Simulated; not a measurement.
# Pt in [Xe] 4f14 5d9 6s1: an all-electron calculation

What are the levels of neutral platinum, how large are its shells, and how does its energy divide?

Method: Dirac Kohn-Sham, PBE, spin-unpolarised, spherical densities, finite nucleus; open shells fill j = l - 1/2 first. Code: a radial shooting solver on a logarithmic mesh, Libxc functionals.

## Step 1: The atom as given

```
element            : platinum (Z = 78)
charge             : 0
electrons          : 78
configuration      : [Xe] 4f14 5d9 6s1
nuclear rms radius : 5.427 fm
```

## Step 2: The run

The run's settings:

```text
Z 78
configuration [Xe] 4f14 5d9 6s1
relativity Dirac
functional pbe,pbe
spin unpolarised
j_filling energy
nucleus finite rms 5.427 fm
c 137.035999084
```

Q: Predict the outcome of this run.

The runs gave:

```
                        quantity                   value
                    total energy     -18442.8994 hartree
exchange-correlation share of it                  1.94 %
                            −T/E                  1.1434
          highest occupied level        5d5/2, -5.603 eV
    most extended occupied level  6s1/2, <r> = 2.94 bohr
 radius at density 0.001 e/bohr³               4.36 bohr
    maxima of the radial density                       4
         ionisation energy, NIST         8.959 (exp.) eV
```

6 principal shells are occupied and 4 maxima appear in the radial density; where shells overlap, one shows as a shoulder or not at all. −T/E is 1.143: with relativity the kinetic term as defined here no longer equals −E. The top level binds by 5.603 eV, 63 % of the NIST ionisation energy of 8.959 eV; the potential of a semilocal functional falls off too fast, so its top eigenvalue is too shallow. Spin polarisation and multiplet splitting are left out.

**Sources of the measured values.**

From NIST: ionisation energy of Pt 8.95883 eV.

Time and hardware: the run behind this took 0.13 s on one thread (processor not recorded).
